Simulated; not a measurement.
# InSe: a Se vacancy, part 3 of 4

What does a Se vacancy do to the electrons of InSe? The defect is relaxed in a supercell and its densities are compared with the perfect crystal's.

DFT PBE, scalar-relativistic, plane waves, PAW.

## 4. The neutral defect

input.yaml reads:

```yaml
crystal:
  lattice:
    - [8.094659, 0.0, 0.0]
    - [-4.047329, 7.01018, 0.0]
    - [0.0, 0.0, 18.052065]
  atoms:
    - { symbol: In, position: [-8.0519e-05, -0.0001289806, 0.5819720578] }
    - { symbol: In, position: [7.67535e-05, 0.4999576667, 0.5831354066] }
    - { symbol: In, position: [0.5001874423, -0.0001222221, 0.5819814794] }
    - { symbol: In, position: [0.5002017275, 0.5001416294, 0.581974216] }
    - { symbol: In, position: [-1.72404e-05, -8.32026e-05, 0.4259013993] }
    - { symbol: In, position: [0.0001161693, 0.4999704856, 0.4266254966] }
    - { symbol: In, position: [0.5001960597, -9.15127e-05, 0.4259095627] }
    - { symbol: In, position: [0.5001842605, 0.5001118639, 0.4259051651] }
    - { symbol: In, position: [0.1831436841, 0.3176804369, 0.9150319503], spin: 0.2 }
    - { symbol: In, position: [0.1806273187, 0.8602425312, 0.915646481], spin: 0.2 }
    - { symbol: In, position: [0.6365975365, 0.3180639906, 0.9151846567], spin: 0.2 }
    - { symbol: In, position: [0.6672404659, 0.8336415952, 0.9161152007] }
    - { symbol: In, position: [0.1699941802, 0.3309437673, 0.0737714226] }
    - { symbol: In, position: [0.1701180825, 0.8393196583, 0.074426935] }
    - { symbol: In, position: [0.6616109956, 0.3305945855, 0.0739434967] }
    - { symbol: In, position: [0.6671646609, 0.8336688353, 0.0719054041] }
    - { symbol: Se, position: [0.330837273, 0.6650458293, 0.8474804991], spin: 0.2 }
    - { symbol: Se, position: [0.8357616415, 0.1701255013, 0.8476364966], spin: 0.2 }
    - { symbol: Se, position: [0.8349734828, 0.6647879006, 0.8474864501], spin: 0.2 }
    - { symbol: Se, position: [0.3339293402, 0.167163254, 0.149837136] }
    - { symbol: Se, position: [0.3346510201, 0.6671407264, 0.144003114] }
    - { symbol: Se, position: [0.8337088151, 0.1663074746, 0.1438991401] }
    - { symbol: Se, position: [0.8332910048, 0.6670562729, 0.1439029131] }
    - { symbol: Se, position: [0.1674750498, 0.3325950429, 0.6541180093] }
    - { symbol: Se, position: [0.1674611362, 0.8347037429, 0.6541241449] }
    - { symbol: Se, position: [0.6653465168, 0.332586119, 0.6541408389] }
    - { symbol: Se, position: [0.6667743501, 0.8332941923, 0.6535994636] }
    - { symbol: Se, position: [0.1664953622, 0.3336089393, 0.354563607] }
    - { symbol: Se, position: [0.1665020401, 0.832725022, 0.3545723444] }
    - { symbol: Se, position: [0.6673712656, 0.3335988955, 0.3545687344] }
    - { symbol: Se, position: [0.6667863832, 0.8333095082, 0.3541857509] }
magnetization:
  spin_polarized: true
basis:
  ecutwfc: 420
  fft_grid_basis: typed
kpoints:
  mp_grid: { grid: [3, 3, 1] }
hamiltonian:
  xc: pbe
  pseudopotentials: { kind: paw }
scf:
  occupations: { method: gaussian, width: 0.05 }
output:
  forces: true
  stress: false
  eigenvalues: true
  bader: true
  write_density: true
  volumetric_format: npy
  populations: true
```

The run is started by

```bash
> dft run input.yaml --threads 4 --pin off --max-ram 10240MiB --backend cpu --events-out ev --progress --plain --runs-dir out
```

Log (excerpt; [...] marks lines left out):

```text
Warning: RAYON_NUM_THREADS=4 ignored (pool sized by the plan → 4); use --threads N
[...]
Pseudopotentials: kind: paw
Pseudopotential: In, paw, valence charge 13, recommended cutoff 420 eV (normal), In.paw
Pseudopotential: Se, paw, valence charge 16, recommended cutoff 420 eV (normal), Se.paw
Functional definition: PBE
[...]
Crystal: 31 atoms, lattice volume = 1024.365 Å³
Basis set: ecut = 420 eV, 20083 PW (Γ), exchange–correlation on 120×120×250 points (8 copies of the dense FFT grid, shifted against one another)
[...]
WARN: the starting moments were not kept: the SCF closed with an absolute magnetisation of 3.6e-5 μB, where they sum to 1.2 μB in size (6 sites). That is at most 0.1 of that sum. Measured as dr2_m measures the in/out step, that magnetisation stands 1.8e-11 eV from none, at or under the [...]
    17     Se     -0.7032     0.0012     0.0000
    18     Se     -0.7021     0.0013     0.0000
    19     Se     -0.6999     0.0016     0.0000
    20     Se     -0.6910     0.0016     0.0000
    21     Se     -0.6914     0.0016     0.0000
    22     Se     -0.6912     0.0016     0.0000
    23     Se     -0.7018     0.0016     0.0000
    24     Se     -0.7018     0.0016     0.0000
    25     Se     -0.7018     0.0016     0.0000
    26     Se     -0.6904     0.0016     0.0000
    27     Se     -0.6917     0.0016     0.0000
    28     Se     -0.6918     0.0016     0.0000
    29     Se     -0.6917     0.0016     0.0000
    30     Se     -0.6914     0.0016     0.0000
  estimated error of the sums over rays = 3.2e-4 e
```

It took 7.6 min on 4 threads of Arm Neoverse N1, shared host; peak memory 5.7 GiB.

Density of the defect cell less that of the perfect one in a lattice plane of the grid's cell (edges 8.09 and 18.05 Å, at 0.166 of the third edge), which holds Se.

Ten even steps from ' ' (-20.40 e/Å³) to '@' (0.24 e/Å³):
```
@@@@@@@@@@@@@@@@@@@@
@@@@@@@@@@@@@@@@@@@@
@@@@@@  ##@@@@@@@@@@
@@@@@@@@@@@@@@@@@@@@
@@@@@@@@@@@@@@@@@@@@
@@@@@@@@@@@@@@@@@@@@
@@@@@@@@@@@@@@@@@@@@
@@@@@@@@@@@@@@@@@@@@
@@@@@@@@@@@@@@@@@@@@
@@@@@@@@@@@@@@@@@@@@
@@@@@@@@@@@@@@@@@@@@
@@@@@@@@@@@@@@@@@@@@
@@@@@@@@@@@@@@@@@@@@
@@@@@@@@@@@@@@@@@@@@
@@@@@@@@@@@@@@@@@@@@
@@@@@@@@@@@@@@@@@@@@
@@@@@@@@@@@@@@@@@@@@
@@@@@@@@@@@@@@@@@@@@
@@@@@@@@@@@@@@@@@@@@
@@@@@@@@@@@@@@@@@@@@
```
Columns run along the first of these edges and rows up along the second, over one cell in 10 and 20 even steps from the bottom left corner. Atoms in the plane (fractional): Se at (0.84, 0.85), Se at (0.33, 0.15), Se at (0.83, 0.14).

## 5. Energy-resolved densities of the defect cell

Edit input.yaml of step 4 so:

```diff
@@ -14,5 +14,5 @@
     - { symbol: In, position: [0.5001842605, 0.5001118639, 0.4259051651] }
-    - { symbol: In, position: [0.1831436841, 0.3176804369, 0.9150319503], spin: 0.2 }
-    - { symbol: In, position: [0.1806273187, 0.8602425312, 0.915646481], spin: 0.2 }
-    - { symbol: In, position: [0.6365975365, 0.3180639906, 0.9151846567], spin: 0.2 }
+    - { symbol: In, position: [0.1831436841, 0.3176804369, 0.9150319503] }
+    - { symbol: In, position: [0.1806273187, 0.8602425312, 0.915646481] }
+    - { symbol: In, position: [0.6365975365, 0.3180639906, 0.9151846567] }
     - { symbol: In, position: [0.6672404659, 0.8336415952, 0.9161152007] }
@@ -22,5 +22,5 @@
     - { symbol: In, position: [0.6671646609, 0.8336688353, 0.0719054041] }
-    - { symbol: Se, position: [0.330837273, 0.6650458293, 0.8474804991], spin: 0.2 }
-    - { symbol: Se, position: [0.8357616415, 0.1701255013, 0.8476364966], spin: 0.2 }
-    - { symbol: Se, position: [0.8349734828, 0.6647879006, 0.8474864501], spin: 0.2 }
+    - { symbol: Se, position: [0.330837273, 0.6650458293, 0.8474804991] }
+    - { symbol: Se, position: [0.8357616415, 0.1701255013, 0.8476364966] }
+    - { symbol: Se, position: [0.8349734828, 0.6647879006, 0.8474864501] }
     - { symbol: Se, position: [0.3339293402, 0.167163254, 0.149837136] }
@@ -49,2 +49,3 @@
   occupations: { method: gaussian, width: 0.05 }
+  n_extra_bands: 12
 output:
@@ -53,5 +54,20 @@
   eigenvalues: true
-  bader: true
-  write_density: true
+  bader: false
+  write_density: false
   volumetric_format: npy
   populations: true
+  band_densities:
+    - { e_range: [-0.87, -0.26] }
+    - { e_range: [0.26, 0.87] }
+    - { e_range: [-0.49, -0.24] }
+  dos:
+    e_range: [-30, 8]
+    de: 0.02
+    method: { smearing: { sigma: 0.03, scheme: gaussian } }
+    projected: { site_lists: { In: [In], Se: [Se] } }
+checkpoint:
+  read: start.run
+  write: ck
+  compress: false
+  write_wavefunctions: false
+  write_every: 100000
```

The run is started by

```bash
> dft run input.yaml --threads 4 --pin off --max-ram 10240MiB --backend cpu --events-out ev --progress --plain --runs-dir out
```

Log (excerpt; [...] marks lines left out):

```text
Warning: checkpoint.read: spin seed differs: saved 9723184773b2…, current 03e22386e2d8…; the loaded state replaces the seed-built initial guess (but the starting_ns of a DFT+U solve that opens without the state's occupation matrices), so the run may converge into the producing seed's [...]
Warning: RAYON_NUM_THREADS=4 ignored (pool sized by the plan → 4); use --threads N
scf.n_extra_bands = 12 over 224 filled bands (N_el = 448.0): the run solves 236 bands
[...]
Pseudopotentials: kind: paw
Pseudopotential: In, paw, valence charge 13, recommended cutoff 420 eV (normal), In.paw
[...]
    23     Se     16.1897     0.0000
    24     Se     16.1899     0.0000
    25     Se     16.1897     0.0000
    26     Se     16.1801     0.0000
    27     Se     16.1848     0.0000
    28     Se     16.1848     0.0000
    29     Se     16.1848     0.0000
    30     Se     16.1845     0.0000
  spilling = 0.001851 (of n_electrons = 448.000000)
--- Band densities, each state counted as filled ---
  window                                       electrons  max residual (eV)  cut levels
  e_range: [-0.87, -0.26]            1.222222 + 1.222222             2.6e-6           0
  e_range: [0.26, 0.87]              1.222222 + 1.222222             3.3e-6           0
  e_range: [-0.49, -0.24]            1.000000 + 1.000000             2.6e-6           0
```

Run time: 8.1 min. Hardware: 4 threads of Arm Neoverse N1, shared host; peak memory 5.8 GiB.

A state near the Fermi level.

Its character is Se 4p (50 %) and In 5p (40 %).
The window holds 2 spin-orbitals, filled.
The perfect supercell's gap is 0.7 eV at this level.

(Continued in part 4 of 4.)
